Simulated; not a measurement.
# CaTl2Ge2: one candidate of a structure search, part 2 of 2

Where does this trial cell of CaTl2Ge2 go when cell and atoms are let free?

DFT PBE, scalar-relativistic, plane waves, PAW.

## (4) Final relaxation

The end of the coarse run is made exact in the group found at a tolerance of 0.06 Å and reduced to its primitive cell.

Contents of input.yaml:

```yaml
crystal:
  lattice:
    - [-2.6309560088, 2.6309560088, 5.0731230512]
    - [2.6309560088, -2.6309560088, 5.0731230512]
    - [2.6309560088, 2.6309560088, -5.0731230512]
  atoms:
    - { symbol: Ca, position: [0.0, 0.0, 0.0] }
    - { symbol: Tl, position: [0.6431257026, 0.6431257026, 0.0] }
    - { symbol: Tl, position: [0.3568742974, 0.3568742974, 0.0] }
    - { symbol: Ge, position: [0.75, 0.25, 0.5] }
    - { symbol: Ge, position: [0.25, 0.75, 0.5] }
basis:
  ecutwfc: 420
kpoints:
  mp_grid: { grid: [10, 10, 10] }
hamiltonian:
  xc: pbe
scf:
  occupations: { method: gaussian, width: 0.1 }
output:
  forces: true
  stress: true
  eigenvalues: true
relax:
  adjacent_minimum: "off"
  f_tol: 0.01
  max_steps: 80
  cell: { stress_tol: 0.05 }
```

On the command line:

```sh
> dft run input.yaml --threads 1 --pin off --max-ram 2560MiB --backend cpu --events-out ev --progress --plain --runs-dir out
```

Standard output:

```text
Warning: RAYON_NUM_THREADS=1 ignored (pool sized by the plan → 1); use --threads N
Engine: dft, x86_64-unknown-linux-gnu
Pseudopotentials: kind: paw
Pseudopotential: Ca, paw, valence charge 10, recommended cutoff 420 eV (normal), Ca.paw
Pseudopotential: Tl, paw, valence charge 13, recommended cutoff 420 eV (normal), Tl.paw
Pseudopotential: Ge, paw, valence charge 14, recommended cutoff 420 eV (normal), Ge.paw
Functional definition: PBE
  parameter kappa = 0.804
  parameter beta = 0.06672455060314922
  exchange = pbe_x(kappa = kappa, mu = beta*pi^2/3)
  correlation = pbe_c(beta = beta)
Crystal: 5 atoms, lattice volume = 140.463 Å³
Basis set: ecut = 420 eV, 2729 PW (Γ), exchange–correlation on 90×90×90 points (8 copies of the dense FFT grid, shifted against one another)
Bands: 39, of which v1, the nominal top of the filled ones, is band 32 counted from 1 (31 counted from 0)
Symmetry: 16 space group operations
Space group: I4/mmm (ITA 139), of the structure as read, at distance tolerance 5.2e-5 Å
k-points: 102 of 1000
Non-local potential: Ca, projectors of the file, l = 0: 3, l = 1: 2, l = 2: 2
Non-local potential: Tl, projectors of the file, l = 0: 2, l = 1: 2, l = 2: 2, l = 3: 1
Non-local potential: Ge, projectors of the file, l = 0: 2, l = 1: 2, l = 2: 3, l = 3: 1
PAW form: soft (Blöchl's): semilocal exchange-correlation on the pseudo side does not see the compensation charge
PAW one-centre angular grid: Ca, 110 points (default); XC on 64 Gauss nodes
PAW one-centre angular grid: Tl, 590 points (default); XC on 64 Gauss nodes
PAW one-centre angular grid: Ge, 590 points (default); XC on 64 Gauss nodes
Initial density: superposition of atomic densities (neutral atoms: chi_scale 0, normalization atom), corrected by the library's trained network
Initial wavefunctions: pseudopotential atomic-orbital guess
Functional: x = pbe(κ = 0.804, μ = 0.2195149727645171), c = pbe(β = 0.06672455060314922)
SCF iter   1: F=—  HF=-33294.705322 eV  |F-HF|=—  |Δ(HF+E_count)|=         —  Δρ=1.61e-3  dr2=3.36e-3  ethr=1.77e-3  ⟨swp⟩=8.6  Hψ=17306  notcnv=0
preconditioner: auto → Kerker (q_TF=auto, 2.393 Å⁻¹)  [metal: Δε(μ)=0.025 eV  Ē_g=17.021 eV  σ=0.100 eV  W_gap=0.14  n_scr=34 (ndim 8)  ℏωp=24.7 eV  f_vac=0.000  D(μ)=2.18/eV (n_scr^D=10)]
SCF iter   2: F=—  HF=-33294.708037 eV  |F-HF|=—  |Δ(HF+E_count)|=   2.72e-3  Δρ=1.10e-3  dr2=2.84e-3  ethr=5.25e-6  ⟨swp⟩=2.0  Hψ=6549  notcnv=0  defer=1
SCF iter   3: F=—  HF=-33294.707976 eV  |F-HF|=—  |Δ(HF+E_count)|=   6.12e-5  Δρ=5.42e-4  dr2=8.67e-4  ethr=4.43e-6  ⟨swp⟩=2.0  Hψ=4146  notcnv=0  defer=1
SCF iter   4: F=—  HF=-33294.707907 eV  |F-HF|=—  |Δ(HF+E_count)|=   6.91e-5  Δρ=1.26e-4  dr2=8.24e-5  ethr=1.36e-6  ⟨swp⟩=2.0  Hψ=4295  notcnv=0  defer=1
SCF iter   5: F=—  HF=-33294.707991 eV  |F-HF|=—  |Δ(HF+E_count)|=   8.46e-5  Δρ=6.08e-5  dr2=1.75e-5  ethr=1.29e-7  ⟨swp⟩=2.8  Hψ=6487  notcnv=0  defer=1
SCF iter   6: F=—  HF=-33294.707990 eV  |F-HF|=—  |Δ(HF+E_count)|=   1.10e-6  Δρ=3.71e-5  dr2=4.91e-6  ethr=2.73e-8  ⟨swp⟩=2.0  Hψ=6979  notcnv=0  defer=1
SCF iter   7: F=—  HF=-33294.707988 eV  |F-HF|=—  |Δ(HF+E_count)|=   2.03e-6  Δρ=1.51e-5  dr2=8.79e-7  ethr=7.67e-9  ⟨swp⟩=2.0  Hψ=6982  notcnv=0  defer=1
SCF iter   8: F=-33294.707988 eV  HF=-33294.707988 eV  |F-HF|=6.66e-8  |Δ(HF+E_count)|=   1.82e-7  Δρ=4.48e-6  dr2=8.50e-8  ethr=1.56e-10  ⟨swp⟩=7.1  Hψ=17611  notcnv=0
SCF 1 converged in 8 iterations: F = -33294.707988 eV  dr2 = 8.50e-8
relax step   1: F+E_penalty+E_count = -33294.70798799 eV  Δ(F+E_penalty+E_count) = +0.000e0 eV  max|allowed force component| = 4.983e-2 eV/Å  Δτ_max = 0.0000 Å  P = +0.086 GPa  Ω = 140.463 Å³  (8 SCF iters, dr2 threshold 1.00e-7 eV, accepted)
Crystal: 5 atoms, lattice volume = 140.671 Å³
Basis set: ecut = 420 eV, 2745 PW (Γ), exchange–correlation on 90×90×90 points (8 copies of the dense FFT grid, shifted against one another)
Initial density: handed on by an earlier stage of this run
Initial wavefunctions: those handed on with the density
iter 1 solved again at ethr=3.66e-7 eV; its pass at ethr=3.10e-3 eV (dr2=2.34e-4 eV) is discarded
SCF iter   1: F=—  HF=-33294.708496 eV  |F-HF|=—  |Δ(HF+E_count)|=         —  Δρ=4.40e-4  dr2=2.33e-4  ethr=3.66e-7  ⟨swp⟩=2.4  Hψ=18278  notcnv=0
preconditioner: auto → Kerker (q_TF=auto, 2.393 Å⁻¹)  [metal: Δε(μ)=0.016 eV  Ē_g=17.045 eV  σ=0.100 eV  W_gap=0.09  n_scr=34 (ndim 8)  ℏωp=24.7 eV  f_vac=0.000  D(μ)=2.22/eV (n_scr^D=14)]
SCF iter   2: F=—  HF=-33294.708453 eV  |F-HF|=—  |Δ(HF+E_count)|=   4.29e-5  Δρ=2.25e-4  dr2=7.71e-5  ethr=3.65e-7  ⟨swp⟩=2.0  Hψ=5019  notcnv=0
SCF iter   3: F=—  HF=-33294.708531 eV  |F-HF|=—  |Δ(HF+E_count)|=   7.83e-5  Δρ=4.81e-5  dr2=8.69e-6  ethr=1.20e-7  ⟨swp⟩=2.0  Hψ=5727  notcnv=0
SCF iter   4: F=—  HF=-33294.708530 eV  |F-HF|=—  |Δ(HF+E_count)|=   1.36e-6  Δρ=2.23e-5  dr2=9.40e-7  ethr=1.36e-8  ⟨swp⟩=2.0  Hψ=7139  notcnv=0
SCF iter   5: F=—  HF=-33294.708529 eV  |F-HF|=—  |Δ(HF+E_count)|=   6.28e-7  Δρ=1.01e-5  dr2=2.72e-7  ethr=2.42e-10  ⟨swp⟩=5.2  Hψ=16389  notcnv=0
SCF iter   6: F=-33294.708529 eV  HF=-33294.708529 eV  |F-HF|=1.77e-8  |Δ(HF+E_count)|=   1.27e-9  Δρ=4.09e-6  dr2=5.44e-8  ethr=2.42e-10  ⟨swp⟩=4.2  Hψ=13101  notcnv=0
SCF 2 converged in 6 iterations: F = -33294.708529 eV  dr2 = 5.44e-8
relax step   2: F+E_penalty+E_count = -33294.70852945 eV  Δ(F+E_penalty+E_count) = -5.415e-4 eV  max|allowed force component| = 2.185e-2 eV/Å  Δτ_max = 0.0105 Å  P = +0.006 GPa  Ω = 140.671 Å³  energy of the carried Pulay correction = -4.160e-5 eV  (6 SCF iters, dr2 threshold 1.55e-7 eV, accepted)
Crystal: 5 atoms, lattice volume = 140.777 Å³
iter 1 solved again at ethr=2.70e-7 eV; its pass at ethr=3.10e-3 eV (dr2=1.73e-4 eV) is discarded
SCF iter   1: F=—  HF=-33294.708892 eV  |F-HF|=—  |Δ(HF+E_count)|=         —  Δρ=1.94e-4  dr2=1.00e-4  ethr=2.70e-7  ⟨swp⟩=3.0  Hψ=19674  notcnv=0
preconditioner: auto → Kerker (q_TF=auto, 2.392 Å⁻¹)  [metal: Δε(μ)=0.013 eV  Ē_g=17.042 eV  σ=0.100 eV  W_gap=0.07  n_scr=34 (ndim 8)  ℏωp=24.6 eV  f_vac=0.000  D(μ)=2.25/eV (n_scr^D=14)]
SCF iter   2: F=—  HF=-33294.708878 eV  |F-HF|=—  |Δ(HF+E_count)|=   1.38e-5  Δρ=1.18e-4  dr2=4.51e-5  ethr=1.57e-7  ⟨swp⟩=1.0  Hψ=3979  notcnv=0
SCF iter   3: F=—  HF=-33294.708961 eV  |F-HF|=—  |Δ(HF+E_count)|=   8.25e-5  Δρ=3.39e-5  dr2=3.34e-6  ethr=7.05e-8  ⟨swp⟩=2.2  Hψ=5999  notcnv=0
SCF iter   4: F=—  HF=-33294.708960 eV  |F-HF|=—  |Δ(HF+E_count)|=   8.50e-7  Δρ=1.64e-5  dr2=5.65e-7  ethr=5.22e-9  ⟨swp⟩=2.0  Hψ=7144  notcnv=0
SCF iter   5: F=—  HF=-33294.708960 eV  |F-HF|=—  |Δ(HF+E_count)|=   1.98e-7  Δρ=7.35e-6  dr2=9.02e-8  ethr=8.83e-10  ⟨swp⟩=2.0  Hψ=7148  notcnv=0
SCF iter   6: F=-33294.708960 eV  HF=-33294.708960 eV  |F-HF|=1.47e-9  |Δ(HF+E_count)|=   3.80e-8  Δρ=1.79e-6  dr2=8.36e-9  ethr=1.41e-10  ⟨swp⟩=4.1  Hψ=11874  notcnv=0
SCF 3 converged in 6 iterations: F = -33294.708960 eV  dr2 = 8.36e-9
relax step   3: F+E_penalty+E_count = -33294.70895978 eV  Δ(F+E_penalty+E_count) = -4.303e-4 eV  max|allowed force component| = 3.220e-3 eV/Å  Δτ_max = 0.0029 Å  P = -0.017 GPa  Ω = 140.777 Å³  energy of the carried Pulay correction = -6.267e-5 eV  (6 SCF iters, dr2 threshold 9.01e-8 eV, accepted)
Crystal: 5 atoms, lattice volume = 140.738 Å³
Basis set: ecut = 420 eV, 2761 PW (Γ), exchange–correlation on 90×90×90 points (8 copies of the dense FFT grid, shifted against one another)
iter 1 solved again at ethr=2.06e-7 eV; its pass at ethr=3.10e-3 eV (dr2=1.32e-4 eV) is discarded
SCF iter   1: F=—  HF=-33294.709015 eV  |F-HF|=—  |Δ(HF+E_count)|=         —  Δρ=2.00e-4  dr2=7.82e-5  ethr=2.06e-7  ⟨swp⟩=3.0  Hψ=19508  notcnv=0
preconditioner: auto → Kerker (q_TF=auto, 2.393 Å⁻¹)  [metal: Δε(μ)=0.028 eV  Ē_g=17.039 eV  σ=0.100 eV  W_gap=0.15  n_scr=30 (ndim 8)  ℏωp=24.6 eV  f_vac=0.000  D(μ)=2.26/eV (n_scr^D=14)]
SCF iter   2: F=—  HF=-33294.709005 eV  |F-HF|=—  |Δ(HF+E_count)|=   1.04e-5  Δρ=1.14e-4  dr2=3.33e-5  ethr=1.22e-7  ⟨swp⟩=1.0  Hψ=3978  notcnv=0
SCF iter   3: F=—  HF=-33294.708998 eV  |F-HF|=—  |Δ(HF+E_count)|=   6.62e-6  Δρ=2.76e-5  dr2=2.94e-6  ethr=5.20e-8  ⟨swp⟩=2.0  Hψ=5801  notcnv=0
SCF iter   4: F=—  HF=-33294.709089 eV  |F-HF|=—  |Δ(HF+E_count)|=   9.11e-5  Δρ=1.05e-5  dr2=2.24e-7  ethr=4.60e-9  ⟨swp⟩=2.0  Hψ=7139  notcnv=0
SCF iter   5: F=—  HF=-33294.709089 eV  |F-HF|=—  |Δ(HF+E_count)|=   5.32e-8  Δρ=5.76e-6  dr2=5.56e-8  ethr=3.50e-10  ⟨swp⟩=2.0  Hψ=7149  notcnv=0
SCF iter   6: F=—  HF=-33294.709089 eV  |F-HF|=—  |Δ(HF+E_count)|=   6.80e-9  Δρ=2.00e-6  dr2=1.01e-8  ethr=8.69e-11  ⟨swp⟩=2.0  Hψ=7136  notcnv=0
SCF iter   7: F=-33294.709089 eV  HF=-33294.709089 eV  |F-HF|=3.64e-11  |Δ(HF+E_count)|=   1.93e-9  Δρ=6.53e-7  dr2=1.49e-9  ethr=1.02e-11  ⟨swp⟩=4.0  Hψ=12700  notcnv=0
SCF 4 converged in 7 iterations: F = -33294.709089 eV  dr2 = 1.49e-9
relax step   4: F+E_penalty+E_count = -33294.70908939 eV  Δ(F+E_penalty+E_count) = -1.296e-4 eV  max|allowed force component| = 1.659e-3 eV/Å  Δτ_max = 0.0037 Å  P = -0.005 GPa  Ω = 140.738 Å³  energy of the carried Pulay correction = -5.504e-5 eV  (7 SCF iters, dr2 threshold 6.51e-9 eV, accepted)
Initial wavefunctions: pseudopotential atomic-orbital guess (no wavefunctions were taken with the density)
iter 1 solved again at ethr=2.57e-6 eV; its pass at ethr=3.10e-3 eV (dr2=1.65e-3 eV) is discarded
SCF iter   1: F=—  HF=-33294.706658 eV  |F-HF|=—  |Δ(HF+E_count)|=         —  Δρ=3.40e-4  dr2=4.01e-6  ethr=2.57e-6  ⟨swp⟩=3.0  Hψ=25585  notcnv=0
eigensolver tolerance schedule: the retry pair's looser diagonalisation over-reported the residual by 410.02 of it (diagonalisation noise at 0.52 of the residual, at the tolerance the schedule requests for it); recorded, not acted on — ethr = c·dr2/N_el stays at c = 1.0e-1
preconditioner: auto → Kerker (q_TF=auto, 2.393 Å⁻¹)  [metal: Δε(μ)=0.030 eV  Ē_g=17.038 eV  σ=0.100 eV  W_gap=0.17  n_scr=30 (ndim 8)  ℏωp=24.6 eV  f_vac=0.000  D(μ)=2.26/eV (n_scr^D=14)]
SCF iter   2: F=—  HF=-33294.708547 eV  |F-HF|=—  |Δ(HF+E_count)|=   1.89e-3  Δρ=1.72e-4  dr2=8.64e-7  ethr=6.26e-9  ⟨swp⟩=2.0  Hψ=6112  notcnv=0
SCF iter   3: F=—  HF=-33294.709142 eV  |F-HF|=—  |Δ(HF+E_count)|=   5.95e-4  Δρ=1.37e-5  dr2=2.36e-8  ethr=1.35e-9  ⟨swp⟩=2.0  Hψ=5993  notcnv=0
SCF iter   4: F=—  HF=-33294.709145 eV  |F-HF|=—  |Δ(HF+E_count)|=   3.70e-6  Δρ=1.90e-6  dr2=9.96e-9  ethr=3.69e-11  ⟨swp⟩=2.1  Hψ=7045  notcnv=0
SCF iter   5: F=—  HF=-33294.709145 eV  |F-HF|=—  |Δ(HF+E_count)|=   9.12e-9  Δρ=8.47e-7  dr2=4.01e-9  ethr=1.56e-11  ⟨swp⟩=2.0  Hψ=7025  notcnv=0
SCF iter   6: F=—  HF=-33294.709145 eV  |F-HF|=—  |Δ(HF+E_count)|=  3.64e-11  Δρ=2.08e-7  dr2=1.61e-10  ethr=6.27e-12  ⟨swp⟩=2.0  Hψ=4713  notcnv=0
SCF iter   7: F=-33294.709145 eV  HF=-33294.709145 eV  |F-HF|=2.91e-11  |Δ(HF+E_count)|=  2.18e-11  Δρ=1.09e-7  dr2=4.94e-11  ethr=1.00e-12  ⟨swp⟩=4.2  Hψ=13243  notcnv=0
SCF 5 converged in 7 iterations: F = -33294.709145 eV  dr2 = 4.94e-11
relax step   5: F+E_penalty+E_count = -33294.70914548 eV  Δ(F+E_penalty+E_count) = -5.608e-5 eV  max|allowed force component| = 1.689e-3 eV/Å  Δτ_max = 0.0000 Å  P = -0.005 GPa  Ω = 140.738 Å³  stress off target by 7.52e-3 GPa  SCF on the basis re-selected at this cell (its energy is not comparable with the rows above)  (7 SCF iters)
basis re-selected at this cell: Δ(F+E_penalty+E_count) = -5.608e-5 eV, ΔP = +0.000 GPa vs the last step (what re-selecting the basis moved, of the pressure what is left beyond the Pulay correction that the steps carried, after the strain that the cell walked since its last selection, with what the two solves' SCF thresholds leave and, on support functions, any second-order correction that the steps lacked; it is no measure of the basis error at this ecutwfc). This SCF's stress stands 7.52e-3 GPa from its target on what of the cell is left free (relax.cell.stress_tol is 5.00e-2 GPa) and its largest allowed force component is 1.69e-3 eV/Å (relax.f_tol is 1.00e-2 eV/Å): within both
SCF converged after 7 iterations
Free energy (F): -33294.709145 eV
Harris-Foulkes:  -33294.709145 eV  (|F-HF|=2.91e-11)
Internal energy: -33294.697844 eV  (E = F + TS)
E sigma→0 (E₀):  -33294.703495 eV
Entropy (-TS):   -0.011302 eV (-2.260 meV/atom)
Fermi energy:    8.557976 eV
--- Per-component energies (eV) ---
  E_band       = -471.212090
  E_kinetic    = 1166.529389
  E_local      = -7914.727826  (includes V_loc(G=0)·N_el)
  E_nonlocal   = 1527.788530
  E_hartree    = 3281.040115
  E_xc         = -747.058354
  E_vxc        = -581.438555  (∫ρ·V_xc dr)
  E_paw        = -25224.492004  (= ΣΔE_a)
  E_vpaw       = -1231.444052  (= ΣTr[D̂ρ^β])
  E_aug_tail   = 0.000656  (compensation charges beyond the density's cutoff)
  E_ewald      = -5383.778350
  E_smearing   = -0.011302  (= −TS)
  E_closure    = 0.000000  (closes the sum)
  Σ components = -33294.709145   (vs F -33294.709145, Δ=0.00e0)
--- Forces (eV/Å), atoms counted from 1 ---
  atom   1  Ca    -0.00000000     0.00000000     0.00000000
  atom   2  Tl     0.00000000     0.00000000    -0.00168931
  atom   3  Tl    -0.00000000     0.00000000     0.00168931
  atom   4  Ge     0.00000000    -0.00000000     0.00000000
  atom   5  Ge    -0.00000000     0.00000000     0.00000000
  max |Σ_I F_I| component: 1.21e-17 eV/Å
--- Stress (GPa, compression-positive) ---
       -0.007519      -0.000000       0.000000
       -0.000000      -0.007519       0.000000
       -0.000000      -0.000000       0.001443
  P = ⅓ Tr σ = -0.0045 GPa (-0.045 kbar)
--- Band table (eV; the first three rows and the last of 102) ---
  k-point 0: bands = ["-33.9474", "-16.0056", "-15.9972", "-15.9962", "-15.9769", "-15.9467", "-15.9467", "-15.9428", "-15.9428", "-15.9285", "-15.9209", "-14.9241", "-14.9241", "-14.8880", "-3.4942", "-3.3187", "-3.1888", "-3.1888", "-3.0859", "-3.0273", "-2.9072", "-2.9072", "-2.8991", "-2.7302", "-2.2035", "2.1532", "3.4196", "4.5021", "5.6593", "5.6593", "8.0189", "8.0635", "8.3944", "8.3944", "9.0047", "10.7399", "10.7680", "10.7680", "10.8609"]
  k-point 1: bands = ["-33.9473", "-16.0051", "-15.9975", "-15.9953", "-15.9779", "-15.9468", "-15.9464", "-15.9433", "-15.9429", "-15.9281", "-15.9212", "-14.9243", "-14.9243", "-14.8879", "-3.4935", "-3.3028", "-3.2124", "-3.1890", "-3.0847", "-3.0241", "-2.9273", "-2.9105", "-2.8759", "-2.7241", "-2.0791", "1.9124", "3.1993", "4.3049", "5.8572", "6.0849", "7.4832", "7.6219", "8.3151", "8.9880", "9.7185", "9.8367", "10.7929", "11.1219", "11.5702"]
  k-point 2: bands = ["-33.9473", "-16.0037", "-15.9982", "-15.9929", "-15.9803", "-15.9470", "-15.9456", "-15.9446", "-15.9431", "-15.9272", "-15.9221", "-14.9251", "-14.9249", "-14.8879", "-3.4917", "-3.2594", "-3.2573", "-3.1877", "-3.0832", "-3.0206", "-2.9450", "-2.9217", "-2.8490", "-2.7090", "-1.7235", "1.4221", "2.7595", "3.6579", "6.2552", "6.9071", "6.9496", "7.1263", "8.9822", "9.1187", "9.7151", "10.3330", "10.8814", "11.5423", "11.6907"]
  k-point 101: bands = ["-33.9473", "-16.0052", "-15.9972", "-15.9962", "-15.9769", "-15.9462", "-15.9462", "-15.9430", "-15.9430", "-15.9283", "-15.9211", "-14.9244", "-14.9244", "-14.8896", "-3.5165", "-3.3817", "-3.2535", "-3.2535", "-3.0262", "-2.9719", "-2.9545", "-2.8632", "-2.8241", "-2.8241", "-1.4953", "1.1098", "2.0694", "5.2761", "5.2761", "6.5761", "7.6608", "9.1536", "9.1536", "9.6841", "10.3523", "10.3523", "10.4212", "10.5195", "10.9707"]
--- Relaxed structure (4 steps of the walk, 4 accepted, 1 SCFs on fresh bases) ---
  F+E_penalty+E_count = -33294.70914548 eV   max|allowed force component| = 1.689e-3 eV/Å   (the final SCF, on the basis selected at the relaxed cell)
  cell:  # Å, volume = 140.7385 Å³
    - [-2.6230823508320182, 2.6230823508320182, 5.113626794415281]
    - [2.6230823508320182, -2.6230823508320182, 5.113626794415281]
    - [2.6230823508320182, 2.6230823508320182, -5.113626794415281]
  atoms:
    - { symbol: Ca, position: [-1.0258316968478463e-19, -1.0258316968478465e-19, 1.8071908212462347e-35] }
    - { symbol: Tl, position: [0.6414457151358423, 0.6414457151358423, 2.9702139861863864e-35] }
    - { symbol: Tl, position: [0.3585542848641576, 0.3585542848641576, 3.4128043352580724e-35] }
    - { symbol: Ge, position: [0.7499999999999999, 0.24999999999999994, 0.49999999999999994] }
    - { symbol: Ge, position: [0.24999999999999994, 0.7499999999999999, 0.49999999999999994] }
```

Run time: 3.6 min. Hardware: 1 thread of Intel Xeon Platinum 8259CL at 2.50GHz (Skylake/Cascade Lake), shared host; peak memory 0.77 GiB.

Step by step:

```csv
step,energy from step 1 (eV/cell),largest force component (eV/Å),pressure (GPa),volume (Å³)
1,0.0000,0.0498,0.09,140.46
2,-0.0005,0.0219,0.01,140.67
3,-0.0010,0.0032,-0.02,140.78
4,-0.0011,0.0017,0.00,140.74
5,-0.0012,0.0017,0.00,140.74
```

Step 1 is the start. Step 5 repeats the geometry before it on a plane-wave basis chosen anew for that cell, so its energy need not be comparable with the rows above.

Lengths and angles in the start's conventional setting:

|  | before | after | change |
| --- | --- | --- | --- |
| a (Å) | 5.262 | 5.246 | -0.3 % |
| b (Å) | 5.262 | 5.246 | -0.3 % |
| c (Å) | 10.146 | 10.227 | +0.8 % |
| volume (Å³/atom) | 28.09 | 28.15 | +0.2 % |
| shortest distance (Å) | 2.846 | 2.848 | +0.1 % |
| space group (0.01 Å) | I4/mmm | I4/mmm | same |

Forces and stress were held to the start's 16 operations: a distortion of lower symmetry was not tested.

## (5) What came out

What follows sums up all 2 parts. Changes of volume or cell count from the first structure of part 1.

| quantity | value |
| --- | --- |
| symmetry at the end (tolerance 0.05 Å) | space group I4/mmm (No. 139) |
| conventional cell | a = 5.246 Å, b = 5.246 Å, c = 10.227 Å, α = 90.00°, β = 90.00°, γ = 90.00° |
| volume | 28.15 Å³/atom |
| energy over the elements | +0.08 eV/atom |
| gap on the mesh | none (metal) |

In words: The space group I4/mmm (No. 139) is kept, and the volume per atom grows by 18.1 % from the first guess. The formation energy is positive, so the separate elements lie lower. No finished test with a distortion of lower symmetry is shown, so the end may be a saddle point. The runs treat Tl without spin-orbit coupling.
